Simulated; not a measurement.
**Monolayer Te2Mo: relaxation and tunnelling images**

Aim: relax monolayer Te2Mo, then simulate its STM images at several biases.

Method: DFT PBE+D3(BJ), scalar-relativistic, plane waves, PAW.

### Step 1. Starting point

The structure is hexagonal, space group P-6m2 (No. 187). Conventional cell: a = 3.518 Å, b = 3.518 Å, c = 23.605 Å, α = 90.00°, β = 90.00°, γ = 120.00°. Te (site symmetry 3m) has 3 Mo at 2.72 Å as nearest neighbours. Mo (site symmetry -6m2) is surrounded by 6 Te at 2.72 Å.

Coordinates:

```cif
data_structure
_symmetry_space_group_name_H-M 'P 1'
_symmetry_Int_Tables_number 1
_cell_length_a 3.5182
_cell_length_b 3.5182
_cell_length_c 23.6052
_cell_angle_alpha 90.000
_cell_angle_beta 90.000
_cell_angle_gamma 120.000
_cell_volume 253.03
loop_
_atom_site_label
_atom_site_type_symbol
_atom_site_fract_x
_atom_site_fract_y
_atom_site_fract_z
_atom_site_occupancy
Te1 Te 0.33333 0.66667 0.42364 1
Mo1 Mo 0.66667 0.33333 0.50000 1
Te2 Te 0.33333 0.66667 0.57636 1
```

Free-standing sheet.

### Step 2. Relaxing the sheet and its cell in the plane

Input file input.yaml:

```yaml
crystal:
  lattice:
    - [3.51819975, 0.0, 0.0]
    - [-1.75909988, 3.04685036, 0.0]
    - [0.0, 0.0, 23.6051887185]
  atoms:
    - { symbol: Te, position: [0.33333333, 0.66666667, 0.4236356726] }
    - { symbol: Mo, position: [0.66666667, 0.33333333, 0.5] }
    - { symbol: Te, position: [0.33333333, 0.66666667, 0.5763643274] }
basis:
  ecutwfc: 420.0
  fft_grid_basis: typed
kpoints:
  mp_grid: { grid: [12, 12, 1] }
hamiltonian:
  xc: pbe
  dispersion: d3bj
scf:
  occupations: { method: gaussian, width: 0.05 }
output:
  forces: true
  eigenvalues: true
  stress: true
efield:
  axis: 3
  dipole_correction: true
  ramp_width: 0.04
relax:
  adjacent_minimum: "off"
  f_tol: 0.02
  max_steps: 60
  cell: { fix: [c, alpha, beta], stress_tol: 0.05 }
```

Command:

```console
> dft run input.yaml --threads 1 --pin off --max-ram 2211MiB --backend cpu --events-out ev --progress --plain --runs-dir out
```

Log:

```text
Warning: RAYON_NUM_THREADS=1 ignored (pool sized by the plan → 1); use --threads N
Engine: dft, x86_64-unknown-linux-gnu
Pseudopotentials: kind: paw
Pseudopotential: Te, paw, valence charge 16, recommended cutoff 420 eV (normal), Te.paw
Pseudopotential: Mo, paw, valence charge 14, recommended cutoff 420 eV (normal), Mo.paw
Functional definition: PBE
  parameter kappa = 0.804
  parameter beta = 0.06672455060314922
  exchange = pbe_x(kappa = kappa, mu = beta*pi^2/3)
  correlation = pbe_c(beta = beta)
Crystal: 3 atoms, lattice volume = 253.034 Å³
Basis set: ecut = 420 eV, 4909 PW (Γ), exchange–correlation on 48×48×320 points (8 copies of the dense FFT grid, shifted against one another)
Bands: 28, of which v1, the nominal top of the filled ones, is band 23 counted from 1 (22 counted from 0)
Symmetry: 6 space group operations
k-points: 19 of 144 (time reversal used)
Non-local potential: Te, projectors of the file, l = 0: 2, l = 1: 2, l = 2: 2, l = 3: 2
Non-local potential: Mo, projectors of the file, l = 0: 3, l = 1: 2, l = 2: 2, l = 3: 1
PAW form: soft (Blöchl's): semilocal exchange-correlation on the pseudo side does not see the compensation charge
PAW one-centre angular grid: Te, 590 points (default); XC on 64 Gauss nodes
PAW one-centre angular grid: Mo, 590 points (default); XC on 64 Gauss nodes
Initial density: superposition of atomic densities (neutral atoms: chi_scale 0, normalization atom), corrected by the library's trained network
Initial wavefunctions: pseudopotential atomic-orbital guess
Functional: x = pbe(κ = 0.804, μ = 0.2195149727645171), c = pbe(β = 0.06672455060314922)
SCF iter   1: F=—  HF=-18917.906421 eV  |F-HF|=—  |Δ(HF+E_count)|=         —  Δρ=2.66e-3  dr2=6.94e-3  ethr=1.77e-3  p=0.000 e·Å  D=9.03e-14 V/Å  ΔV_dip=-0.00 eV  dr2_dipole=4.59e-10  V_vac-E_F(+/−)=4.39/4.39 eV  ⟨swp⟩=10.1  Hψ=2768  notcnv=0
efield: sawtooth ramp at fractional position 0.9800 (placed from the atoms, in the widest stretch of the axis that holds none; the zero of the levels goes with the place), width 0.0400; the density the first Hamiltonian is built on has a dipole p = 0.000 e·Å; the dipole correction subtracts the counter field D = 9.03e-14 V/Å, which shifts the + side's vacuum level by -0.00 eV against the − side's; the planar-averaged density in the ramp window peaks in size at 1.2e-5 e/Å³
preconditioner: auto → none  [insulator: Δε(μ)=1.161 eV  Ē_g=7.279 eV  σ=0.050 eV  W_gap=1.00  n_scr=14 (ndim 8)  ℏωp=9.9 eV  f_vac=0.681  D(μ)=0.00/eV (n_scr^D=0)  ε∞_Penn≈2.9]
SCF iter   2: F=—  HF=-18917.912407 eV  |F-HF|=—  |Δ(HF+E_count)|=   5.99e-3  Δρ=1.62e-3  dr2=1.01e-2  ethr=1.51e-5  p=0.000 e·Å  D=1.28e-5 V/Å  ΔV_dip=-0.00 eV  dr2_dipole=3.39e-8  V_vac-E_F(+/−)=4.27/4.27 eV  ⟨swp⟩=2.4  Hψ=983  notcnv=0  defer=19
SCF iter   3: F=—  HF=-18917.916788 eV  |F-HF|=—  |Δ(HF+E_count)|=   4.38e-3  Δρ=2.10e-3  dr2=3.78e-2  ethr=1.51e-5  p=-0.000 e·Å  D=-6.51e-5 V/Å  ΔV_dip=0.00 eV  dr2_dipole=4.73e-7  V_vac-E_F(+/−)=4.43/4.43 eV  ⟨swp⟩=2.5  Hψ=1000  notcnv=0  defer=19  recentre
SCF iter   4: F=—  HF=-18917.912314 eV  |F-HF|=—  |Δ(HF+E_count)|=   4.47e-3  Δρ=1.03e-3  dr2=8.42e-4  ethr=1.51e-5  p=0.000 e·Å  D=1.92e-5 V/Å  ΔV_dip=-0.00 eV  dr2_dipole=4.84e-8  V_vac-E_F(+/−)=4.31/4.31 eV  ⟨swp⟩=2.0  Hψ=721  notcnv=0  defer=19
SCF iter   5: F=—  HF=-18917.913725 eV  |F-HF|=—  |Δ(HF+E_count)|=   1.41e-3  Δρ=2.03e-4  dr2=6.12e-5  ethr=1.83e-6  p=-0.000 e·Å  D=-2.29e-4 V/Å  ΔV_dip=0.01 eV  dr2_dipole=6.01e-6  V_vac-E_F(+/−)=4.29/4.28 eV  ⟨swp⟩=2.0  Hψ=677  notcnv=0  defer=19
SCF iter   6: F=—  HF=-18917.913868 eV  |F-HF|=—  |Δ(HF+E_count)|=   1.43e-4  Δρ=1.06e-4  dr2=3.48e-4  ethr=1.33e-7  p=0.001 e·Å  D=9.30e-4 V/Å  ΔV_dip=-0.02 eV  dr2_dipole=9.71e-5  V_vac-E_F(+/−)=4.27/4.30 eV  ⟨swp⟩=3.3  Hψ=888  notcnv=0  defer=19
SCF iter   7: F=—  HF=-18917.913840 eV  |F-HF|=—  |Δ(HF+E_count)|=   2.87e-5  Δρ=4.27e-5  dr2=8.06e-6  ethr=1.33e-7  p=-0.000 e·Å  D=-1.11e-4 V/Å  ΔV_dip=0.00 eV  dr2_dipole=1.43e-6  V_vac-E_F(+/−)=4.29/4.29 eV  ⟨swp⟩=2.0  Hψ=624  notcnv=0  defer=19
SCF iter   8: F=—  HF=-18917.913841 eV  |F-HF|=—  |Δ(HF+E_count)|=   9.07e-7  Δρ=1.03e-5  dr2=2.53e-7  ethr=1.75e-8  p=-0.000 e·Å  D=-3.22e-6 V/Å  ΔV_dip=0.00 eV  dr2_dipole=7.60e-10  V_vac-E_F(+/−)=4.29/4.29 eV  ⟨swp⟩=2.1  Hψ=662  notcnv=0  defer=19
iter 9 did not close the SCF: its close was put off until two iterations running show no level that it waits for move by more than its bar (scf_convergence_deferred on its scf_iter line)
SCF iter   9: F=-18917.913841 eV  HF=-18917.913841 eV  |F-HF|=3.60e-8  |Δ(HF+E_count)|=   1.75e-7  Δρ=3.71e-6  dr2=4.10e-8  ethr=2.17e-10  p=-0.000 e·Å  D=-6.07e-6 V/Å  ΔV_dip=0.00 eV  dr2_dipole=2.04e-9  V_vac-E_F(+/−)=4.29/4.29 eV  ⟨swp⟩=13.5  Hψ=2682  notcnv=0
iter 10 did not close the SCF: its close was put off until two iterations running show no level that it waits for move by more than its bar (scf_convergence_deferred on its scf_iter line)
SCF iter  10: F=-18917.913841 eV  HF=-18917.913841 eV  |F-HF|=7.81e-9  |Δ(HF+E_count)|=   5.00e-8  Δρ=9.98e-7  dr2=2.86e-9  ethr=8.92e-11  p=0.000 e·Å  D=2.78e-6 V/Å  ΔV_dip=-0.00 eV  dr2_dipole=3.53e-11  V_vac-E_F(+/−)=4.29/4.29 eV  ⟨swp⟩=4.5  Hψ=2065  notcnv=0
SCF iter  11: F=-18917.913841 eV  HF=-18917.913841 eV  |F-HF|=1.15e-9  |Δ(HF+E_count)|=   7.98e-9  Δρ=2.91e-7  dr2=2.38e-10  ethr=6.23e-12  p=-0.000 e·Å  D=-5.09e-7 V/Å  ΔV_dip=0.00 eV  dr2_dipole=5.95e-13  V_vac-E_F(+/−)=4.29/4.29 eV  ⟨swp⟩=3.0  Hψ=1786  notcnv=0
SCF 1 converged in 11 iterations: F = -18917.913841 eV  dr2 = 2.38e-10
relax step   1: F+E_penalty+E_count = -18917.91384079 eV  Δ(F+E_penalty+E_count) = +0.000e0 eV  max|allowed force component| = 1.241e-1 eV/Å  Δτ_max = 0.0000 Å  P = +0.042 GPa  Ω = 253.034 Å³  fix = [c, alpha, beta]  reactions: c +0.280 GPa  (11 SCF iters, dr2 threshold 1.00e-7 eV, accepted)
[... 17 lines left out ...]
relax step   2: F+E_penalty+E_count = -18917.90497451 eV  Δ(F+E_penalty+E_count) = +8.866e-3 eV  max|allowed force component| = 3.700e-1 eV/Å  Δτ_max = 0.0469 Å  P = -0.402 GPa  Ω = 249.322 Å³  energy of the carried Pulay correction = +2.161e-4 eV  fix = [c, alpha, beta]  (9 SCF iters, dr2 threshold 3.00e-7 eV, rejected (line search))
[... 17 lines left out ...]
relax step   3: F+E_penalty+E_count = -18917.91617645 eV  Δ(F+E_penalty+E_count) = -2.336e-3 eV  max|allowed force component| = 1.125e-2 eV/Å  Δτ_max = 0.0145 Å  P = -0.030 GPa  Ω = 251.232 Å³  energy of the carried Pulay correction = +1.045e-4 eV  fix = [c, alpha, beta]  reactions: c -0.030 GPa  (11 SCF iters, accepted)
[... 13 lines left out ...]
relax step   4: F+E_penalty+E_count = -18917.91607005 eV  Δ(F+E_penalty+E_count) = +1.064e-4 eV  max|allowed force component| = 1.123e-2 eV/Å  Δτ_max = 0.0000 Å  P = -0.029 GPa  Ω = 251.232 Å³  fix = [c, alpha, beta]  reactions: c -0.029 GPa  stress off target by 2.94e-2 GPa on what of the cell is left free  SCF on the basis re-selected at this cell (its energy is not comparable with the rows above)  (7 SCF iters)
basis re-selected at this cell: Δ(F+E_penalty+E_count) = +1.064e-4 eV, ΔP = +0.000 GPa vs the last step (what re-selecting the basis moved, of the pressure what is left beyond the Pulay correction that the steps carried, after the strain that the cell walked since its last selection, with what the two solves' SCF thresholds leave and, on support functions, any second-order correction that the steps lacked; it is no measure of the basis error at this ecutwfc). This SCF's stress stands 2.94e-2 GPa from its target on what of the cell is left free (relax.cell.stress_tol is 5.00e-2 GPa) and its largest allowed force component is 1.12e-2 eV/Å (relax.f_tol is 2.00e-2 eV/Å): within both
SCF converged after 7 iterations
Free energy (F): -18917.916070 eV
Harris-Foulkes:  -18917.916070 eV  (|F-HF|=3.64e-11)
Internal energy: -18917.916070 eV  (E = F + TS)
E sigma→0 (E₀):  -18917.916070 eV
Fermi energy:    0.884593 eV
Dipole field:    D = -0.000000 V/Å  (p = -0.000001 e·Å, saw-weighted, corrected)
Work function:   Φ+ = 4.2330 eV   Φ− = 4.2330 eV
Levels:          The Fermi level and band energies are counted from a zero that moves with the ramp; work functions are not
--- Per-component energies (eV) ---
  E_band       = -1124.427303
  E_kinetic    = 804.211552
  E_local      = -44583.244890  (includes V_loc(G=0)·N_el)
  E_nonlocal   = -476.345190
  E_hartree    = 22237.125850
  E_xc         = -432.609346
  E_vxc        = -438.046604  (∫ρ·V_xc dr)
  E_paw        = -12526.992782  (= ΣΔE_a)
  E_vpaw       = -905.253467  (= ΣTr[D̂ρ^β])
  E_aug_tail   = -0.000313  (compensation charges beyond the density's cutoff)
  E_efield     = 0.000000  (sawtooth field / dipole correction)
  E_vefield    = -0.000000  (∫n·V_field dr)
  E_ewald      = 16061.140650
  E_disp       = -1.201602  (pairwise vdW)
  E_smearing   = -0.000000  (= −TS)
  E_closure    = 0.000000  (closes the sum)
  Σ components = -18917.916070   (vs F -18917.916070, Δ=0.00e0)
--- Forces (eV/Å), atoms counted from 1 ---
  atom   1  Te     0.00000000     0.00000000     0.01123017
  atom   2  Mo    -0.00000000     0.00000000    -0.00001541
  atom   3  Te     0.00000000    -0.00000000    -0.01121443
  max |Σ_I F_I| component: 3.29e-7 eV/Å
--- Stress (GPa, compression-positive) ---
       -0.029435      -0.000000      -0.000000
       -0.000000      -0.029435      -0.000000
       -0.000000      -0.000000      -0.029343
  P = ⅓ Tr σ = -0.0294 GPa (-0.294 kbar)
--- Band table (eV; the first three rows and the last of 19) ---
  k-point 0: bands = ["-60.3668", "-36.2514", "-36.2514", "-36.2411", "-36.2411", "-36.1790", "-36.1790", "-36.1682", "-36.1682", "-36.1551", "-36.1469", "-34.5384", "-34.3738", "-34.3738", "-12.4088", "-11.4873", "-4.7555", "-1.5754", "-1.3049", "-1.3049", "-0.5290", "-0.5290", "-0.2863", "3.4822", "3.4822", "3.7551", "3.7551", "4.4280"]
[... 3 lines left out ...]
--- Relaxed structure (3 steps of the walk, 2 accepted, 1 SCFs on fresh bases) ---
  F+E_penalty+E_count = -18917.91607005 eV   max|allowed force component| = 1.123e-2 eV/Å   (the final SCF, on the basis selected at the relaxed cell)
  cell:  # Å, volume = 251.2321 Å³
    - [3.505649813463946, 2.876453899312674e-9, 3.980140257339775e-129]
    - [-1.752824909223055, 3.035981793793729, -4.827297664527087e-130]
    - [2.670455588908303e-128, 1.1677978758771349e-128, 23.6051887185]
  atoms:
    - { symbol: Te, position: [0.3333333333333333, 0.6666666666666669, 0.4230198545259168] }
    - { symbol: Mo, position: [0.6666666666666665, 0.3333333333333334, 0.5000000206929163] }
    - { symbol: Te, position: [0.3333333333333333, 0.6666666666666669, 0.5769801247811672] }
```

It took 31 s on 1 thread of Intel Xeon 6975P-C (Granite Rapids), shared host; peak memory 0.54 GiB.

The steps of the relaxation:

| step | E - E(step 1) (eV/cell) | largest force component (eV/Å) |
| --- | --- | --- |
| 1 | 0.0000 | 0.1241 |
| 2 | 0.0089 | 0.3700 |
| 3 | -0.0023 | 0.0112 |
| 4 | -0.0022 | 0.0112 |

Step 1 is the start. Step 4 repeats the geometry before it on a plane-wave basis chosen anew for that cell, so its energy need not be comparable with the rows above. Step 2 was tried and not accepted.

|  | before | after | change |
| --- | --- | --- | --- |
| a (Å) | 3.518 | 3.506 | -0.4 % |
| b (Å) | 3.518 | 3.506 | -0.4 % |
| γ (°) | 120.00 | 120.00 | -0.0 % |
| thickness between outer atoms (Å) | 3.605 | 3.634 | +0.8 % |

The cell repeats along c, and a dipole correction in the vacuum removes the field between the copies.

This gives gap on the mesh 1.19 eV.

### Step 3. The cell for the images

Clean surface before relaxation. Its planes from the bottom up:

| plane | atoms per cell | height over the lowest (Å) |
| --- | --- | --- |
| 1 | Te | 0.00 |
| 2 | Mo | 1.82 |
| 3 | Te | 3.63 |

[end of part 1 of 3]
